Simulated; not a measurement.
**PbS: stress in a strained cell**

PbS is deformed so: zz strain of +3 %. What stress and forces result, by LAPW, PAW and all-electron datasets made for the crystal?

Program: an electronic-structure code. Level of theory: DFT PBEsol, scalar-relativistic. These are calculated values, not measurements.

**1. The system as given**

Symmetry: C2/m, No. 12, monoclinic system. Conventional cell: a = 5.881 Å, b = 5.800 Å, c = 11.759 Å, α = 90.00°, β = 95.27°, γ = 90.00°. Pb (site symmetry m) has 5 S at 2.75 to 2.98 Å as nearest neighbours. Around S (site symmetry m) lie 5 Pb at 2.75 to 2.98 Å.

As a file:

```cif
data_structure
_symmetry_space_group_name_H-M 'P 1'
_symmetry_Int_Tables_number 1
_cell_length_a 4.1300
_cell_length_b 4.1300
_cell_length_c 11.7590
_cell_angle_alpha 93.750
_cell_angle_beta 93.750
_cell_angle_gamma 89.205
_cell_volume 199.70
loop_
_atom_site_label
_atom_site_type_symbol
_atom_site_fract_x
_atom_site_fract_y
_atom_site_fract_z
_atom_site_occupancy
Pb1 Pb 0.77560 0.77560 0.63638 1
Pb2 Pb 0.22440 0.22440 0.36362 1
S1 S 0.26840 0.26840 0.59860 1
S2 S 0.73160 0.73160 0.40140 1
```

Atoms are numbered in the order of the input: Pb1, Pb2, S3, S4.

**2. The deformed structure**

Space group C2/m before, C2/m after.

**3. LAPW, all electrons**

input.yaml reads:

```yaml
crystal:
  lattice:
    - [2.9405, -2.9, 0.0]
    - [2.9405, 2.9, 0.0]
    - [-1.08005, 0.0, 12.0605687]
  atoms:
    - { symbol: Pb, position: [0.7756, 0.7756, 0.63638] }
    - { symbol: Pb, position: [0.2244, 0.2244, 0.36362] }
    - { symbol: S, position: [0.2684, 0.2684, 0.5986] }
    - { symbol: S, position: [0.7316, 0.7316, 0.4014] }
kpoints:
  mp_grid: { grid: [7, 7, 3] }
  band_path:
    path:
      - [0.0, 0.0, 0.0]
      - [-0.4951108913, 0.4951108913, 0.0]
      - [-0.5048891087, -0.4951108913, 0.0]
      - [-0.5, -0.5, 0.0]
      - [0.0, 0.0, 0.0]
      - [-0.5, -0.5, 0.5]
      - [-0.5155073626, -0.4844926374, 0.5]
      - [-0.4844926374, 0.4844926374, 0.5]
      - [0.0, 0.0, 0.5]
    npoints: 5
scf:
  occupations: { method: fermi_dirac, width: 0.01 }
hamiltonian:
  xc: pbesol
  pseudopotentials: { kind: all_electron, lapw: { basis_error: 0.0005 } }
output:
  forces: true
  stress: true
  eigenvalues: true
```

On the command line:

```bash
dft run input.yaml --threads 1 --pin off --max-ram 6144MiB --backend cpu --events-out ev --progress --plain --runs-dir out
```

What it wrote (excerpt; [...] marks lines left out):

```text
LAPW: plane waves up to 7.448 Å⁻¹, error target 5.0e-4 eV per atom; small_component_spin mean_spin; S in spheres of 1.241 Å, 14 of its electrons in bands, Dirac shells []; Pb in spheres of 1.593 Å, 36 of its electrons in bands, Dirac shells []
[...]
Pseudopotentials: kind: all_electron
Pseudopotential: Pb, LAPW, valence charge 36, Koelling and Harmon's equation, gaussian nucleus
Pseudopotential: S, LAPW, valence charge 14, Koelling and Harmon's equation, gaussian nucleus
Functional definition: PBEsol
[...]
Crystal: 4 atoms, lattice volume = 205.692 Å³
Basis set: ecut = 211.33653594870222 eV, 1407 PW (Γ), exchange–correlation at level 2
Bands: 60, of which v1, the nominal top of the filled ones, is band 50 counted from 1 (49 counted from 0)
Symmetry: 4 space group operations
Space group: C2/m (ITA 12), of the structure as read, at distance tolerance 5.9e-5 Å
k-points: 44 of 147
[...]
SCF iter   1: F=—  HF=-1157524.307185 eV  |F-HF|=—  |Δ(HF+E_count)|=         —  Δρ=2.59e-2  dr2=4.34e0  ethr=4.34e-3  ⟨swp⟩=2.0  Hψ=16898  notcnv=0
[...]
the basis was enlarged: its passes take 749.3 KiB over the memory plan, 1 of 1 planned eigensolver slots
[...]
SCF iter   9: F=-1157522.942044 eV  HF=-1157522.942044 eV  |F-HF|=1.09e-8  |Δ(HF+E_count)|=   3.61e-7  Δρ=2.51e-6  dr2=2.00e-8  ethr=5.36e-10  ⟨swp⟩=3.0  Hψ=8182  notcnv=0
[...]
NSCF: frozen V_eff on 41 k-points
SCF converged after 9 iterations
Free energy (F): -1157522.942044 eV
[...]
E sigma→0 (E₀):  -1157522.942044 eV
Fermi energy:    3.979586 eV
[...]
--- Forces (eV/Å), atoms counted from 1 ---
  atom   1  Pb    -0.00088623     0.00000000    -0.91319892
  atom   2  Pb     0.00088623    -0.00000000     0.91319892
  atom   3  S     -0.00419946     0.00000000    -0.35045505
  atom   4  S      0.00419946    -0.00000000     0.35045505
[...]
--- Stress (GPa, compression-positive) ---
       -1.290731       0.000000      -0.009943
        0.000000      -0.489928       0.000000
       -0.009943       0.000000      -2.989573
  P = ⅓ Tr σ = -1.5901 GPa (-15.901 kbar)
--- Band table (eV; the first three rows and the last of 44) ---
[...]
```

Wall time 1.9 min (1 thread of Arm Neoverse V1, shared host); peak memory 0.7 GiB.

This run gives: pressure -1.59 GPa; gap 1.14 eV; largest force 0.913 eV/Å.

**4. PAW on the default files**

input.yaml reads:

```yaml
crystal:
  lattice:
    - [2.9405, -2.9, 0.0]
    - [2.9405, 2.9, 0.0]
    - [-1.08005, 0.0, 12.0605687]
  atoms:
    - { symbol: Pb, position: [0.7756, 0.7756, 0.63638] }
    - { symbol: Pb, position: [0.2244, 0.2244, 0.36362] }
    - { symbol: S, position: [0.2684, 0.2684, 0.5986] }
    - { symbol: S, position: [0.7316, 0.7316, 0.4014] }
kpoints:
  mp_grid: { grid: [7, 7, 3] }
scf:
  occupations: { method: fermi_dirac, width: 0.01 }
hamiltonian:
  xc: pbesol
  pseudopotentials: { kind: paw }
output:
  forces: true
  stress: true
  eigenvalues: true
  efg: { contact_densities: true }
```

On the command line:

```bash
dft run input.yaml --threads 1 --pin off --max-ram 6144MiB --backend cpu --events-out ev --progress --plain --runs-dir out
```

What it wrote:

```text
Pb: output.efg is read without spin–orbit coupling, which moves field gradients at and beside such atoms by some per cent and up to a factor of two; PAW files take it under magnetization.noncollinear and magnetization.spin_orbit
Engine: dft
Pseudopotentials: kind: paw
Pseudopotential: Pb, paw, valence charge 14, recommended cutoff 420 eV (normal)
Pseudopotential: S, paw, valence charge 6, recommended cutoff 420 eV (normal)
Functional definition: PBEsol
  exchange = pbesol_x
  correlation = pbesol_c
Crystal: 4 atoms, lattice volume = 205.692 Å³
Basis set: ecut = 420 eV, 3999 PW (Γ), exchange–correlation on 60×60×162 points (8 copies of the dense FFT grid, shifted against one another)
Bands: 24, of which v1, the nominal top of the filled ones, is band 20 counted from 1 (19 counted from 0)
Symmetry: 4 space group operations
Space group: C2/m (ITA 12), of the structure as read, at distance tolerance 5.9e-5 Å
k-points: 44 of 147
Non-local potential: Pb, projectors of the file, l = 0: 2, l = 1: 2, l = 2: 2, l = 3: 2
Non-local potential: S, projectors of the file, l = 0: 2, l = 1: 2, l = 2: 2
PAW form: soft (Blöchl's): semilocal exchange-correlation on the pseudo side does not see the compensation charge
PAW frozen core: Pb, regenerated for the run's functional, and the local potential with it (the file was generated under x = pbe(κ = 0.804, μ = 0.2195149727645171), c = pbe(β = 0.06672455060314922))
PAW frozen core: S, regenerated for the run's functional, and the local potential with it (the file was generated under x = pbe(κ = 0.804, μ = 0.2195149727645171), c = pbe(β = 0.06672455060314922))
PAW one-centre angular grid: Pb, 590 points (default); XC on 64 Gauss nodes
PAW one-centre angular grid: S, 110 points (default); XC on 64 Gauss nodes
Initial density: superposition of atomic densities (neutral atoms: chi_scale 0, normalization atom), corrected by the library's trained network
Initial wavefunctions: pseudopotential atomic-orbital guess
Functional: x = pbesol(κ = 0.804, μ = 0.12345679012345678), c = pbesol(β = 0.046)
SCF iter   1: F=—  HF=-25281.264400 eV  |F-HF|=—  |Δ(HF+E_count)|=         —  Δρ=2.63e-3  dr2=2.99e-2  ethr=1.77e-3  ⟨swp⟩=7.8  Hψ=5676  notcnv=0
preconditioner: auto → Resta (q_TF=auto, 2.077 Å⁻¹)  ε∞=2.5  [insulator: Δε(μ)=1.132 eV  Ē_g=13.594 eV  σ=0.010 eV  W_gap=1.00  n_scr=26 (ndim 8)  ℏωp=16.4 eV  f_vac=0.439  D(μ)=0.00/eV (n_scr^D=0)  ε∞_Penn≈2.5]
SCF iter   2: F=—  HF=-25281.257902 eV  |F-HF|=—  |Δ(HF+E_count)|=   6.50e-3  Δρ=8.74e-4  dr2=5.47e-3  ethr=7.48e-5  ⟨swp⟩=2.1  Hψ=1851  notcnv=0
SCF iter   3: F=—  HF=-25281.257703 eV  |F-HF|=—  |Δ(HF+E_count)|=   1.99e-4  Δρ=4.54e-4  dr2=1.57e-3  ethr=1.37e-5  ⟨swp⟩=3.1  Hψ=1657  notcnv=0
SCF iter   4: F=—  HF=-25281.257778 eV  |F-HF|=—  |Δ(HF+E_count)|=   7.52e-5  Δρ=1.54e-4  dr2=2.99e-4  ethr=3.91e-6  ⟨swp⟩=2.9  Hψ=1858  notcnv=0
SCF iter   5: F=—  HF=-25281.257879 eV  |F-HF|=—  |Δ(HF+E_count)|=   1.01e-4  Δρ=7.02e-5  dr2=5.46e-5  ethr=7.49e-7  ⟨swp⟩=2.4  Hψ=1548  notcnv=0
SCF iter   6: F=—  HF=-25281.257905 eV  |F-HF|=—  |Δ(HF+E_count)|=   2.62e-5  Δρ=2.62e-5  dr2=4.22e-6  ethr=1.36e-7  ⟨swp⟩=2.7  Hψ=1839  notcnv=0
SCF iter   7: F=—  HF=-25281.257918 eV  |F-HF|=—  |Δ(HF+E_count)|=   1.29e-5  Δρ=5.53e-6  dr2=2.06e-7  ethr=1.06e-8  ⟨swp⟩=2.2  Hψ=1578  notcnv=0
SCF iter   8: F=-25281.257919 eV  HF=-25281.257919 eV  |F-HF|=4.39e-8  |Δ(HF+E_count)|=   9.55e-7  Δρ=1.56e-6  dr2=8.33e-9  ethr=2.50e-10  ⟨swp⟩=7.4  Hψ=5262  notcnv=0
SCF 1 converged in 8 iterations: F = -25281.257919 eV  dr2 = 8.33e-9
SCF converged after 8 iterations
Free energy (F): -25281.257919 eV
Harris-Foulkes:  -25281.257919 eV  (|F-HF|=4.39e-8)
Internal energy: -25281.257919 eV  (E = F + TS)
E sigma→0 (E₀):  -25281.257919 eV
Fermi energy:    2.431104 eV
--- Per-component energies (eV) ---
  E_band       = -346.921289
  E_kinetic    = 784.908031
  E_local      = -7484.651577  (includes V_loc(G=0)·N_el)
  E_nonlocal   = 761.586723
  E_hartree    = 3352.251493
  E_xc         = -628.783680
  E_vxc        = -437.902695  (∫ρ·V_xc dr)
  E_paw        = -21676.612524  (= ΣΔE_a)
  E_vpaw       = -675.362826  (= ΣTr[D̂ρ^β])
  E_aug_tail   = 0.000095  (compensation charges beyond the density's cutoff)
  E_ewald      = -390.204612
  E_core_change = 0.248132  (= ΣΔE_core)
  E_smearing   = -0.000000  (= −TS)
  E_closure    = 0.000000  (closes the sum)
  Σ components = -25281.257919   (vs F -25281.257919, Δ=0.00e0)
--- Forces (eV/Å), atoms counted from 1 ---
  atom   1  Pb    -0.00089011     0.00000000    -0.91431169
  atom   2  Pb     0.00089011    -0.00000000     0.91431169
  atom   3  S     -0.00419998     0.00000000    -0.35039587
  atom   4  S      0.00419998    -0.00000000     0.35039587
  max |Σ_I F_I| component: 1.11e-16 eV/Å
--- Stress (GPa, compression-positive) ---
       -1.294955       0.000000      -0.009956
        0.000000      -0.493962       0.000000
       -0.009956       0.000000      -2.992557
  P = ⅓ Tr σ = -1.5938 GPa (-15.938 kbar)
--- PAW observables at the nuclei: V_zz in 10²¹ V/m², potentials from the cell's mean, atoms counted from 1 ---
  atom   1  Pb V_zz =    +4.086205   η = 0.0184   by run symmetry: allowed
            electrostatic potential = -17470.573668 V   contact ρ = 16511892.850654 e/Å³
  atom   2  Pb V_zz =    +4.086205   η = 0.0184   by run symmetry: allowed
            electrostatic potential = -17470.573668 V   contact ρ = 16511892.850654 e/Å³
  atom   3  S  V_zz =    -0.492876   η = 0.3493   by run symmetry: allowed
            electrostatic potential = -1629.191404 V   contact ρ = 19702.957180 e/Å³
  atom   4  S  V_zz =    -0.492876   η = 0.3493   by run symmetry: allowed
            electrostatic potential = -1629.191404 V   contact ρ = 19702.957180 e/Å³
--- Band table (eV; the first three rows and the last of 44) ---
  k-point 0: bands = ["-14.4886", "-14.4197", "-14.4053", "-14.3983", "-14.3807", "-14.3765", "-14.3599", "-14.3547", "-14.3533", "-14.3483", "-10.8204", "-9.5099", "-5.1672", "-3.7869", "-1.3343", "-0.6309", "-0.4896", "0.3714", "0.4928", "1.8409", "3.0743", "4.8643", "6.7670", "7.0046"]
  k-point 1: bands = ["-14.4886", "-14.4197", "-14.4053", "-14.3983", "-14.3807", "-14.3765", "-14.3599", "-14.3547", "-14.3533", "-14.3483", "-10.8204", "-9.5099", "-5.1673", "-3.7867", "-1.3333", "-0.6309", "-0.4896", "0.3714", "0.4928", "1.8409", "3.0044", "5.2468", "6.4305", "6.7671"]
  k-point 2: bands = ["-14.4790", "-14.4169", "-14.3978", "-14.3900", "-14.3812", "-14.3768", "-14.3639", "-14.3611", "-14.3543", "-14.3534", "-10.6991", "-9.4551", "-5.4463", "-4.1485", "-1.3048", "-0.4338", "-0.3235", "0.5618", "0.8344", "1.7048", "3.2457", "4.9737", "5.8411", "6.5414"]
  k-point 43: bands = ["-14.4822", "-14.4792", "-14.4008", "-14.3958", "-14.3813", "-14.3808", "-14.3698", "-14.3636", "-14.3206", "-14.3205", "-9.2281", "-9.1836", "-5.2332", "-5.1898", "-2.2781", "-1.9560", "-1.0640", "-0.7380", "0.3096", "0.4051", "4.9514", "5.2637", "6.3910", "6.4789"]
```

It took 20 s on 1 thread of Arm Neoverse V1, shared host; peak memory 0.53 GiB.

This run gives: pressure -1.59 GPa; gap on the k mesh 1.16 eV (an odd mesh misses the zone boundary); largest force 0.914 eV/Å; Vzz Pb1 4.09 (η = 0.02), S3 -0.49 (η = 0.35) (10²¹ V/m²).

[end of part 1 of 2]
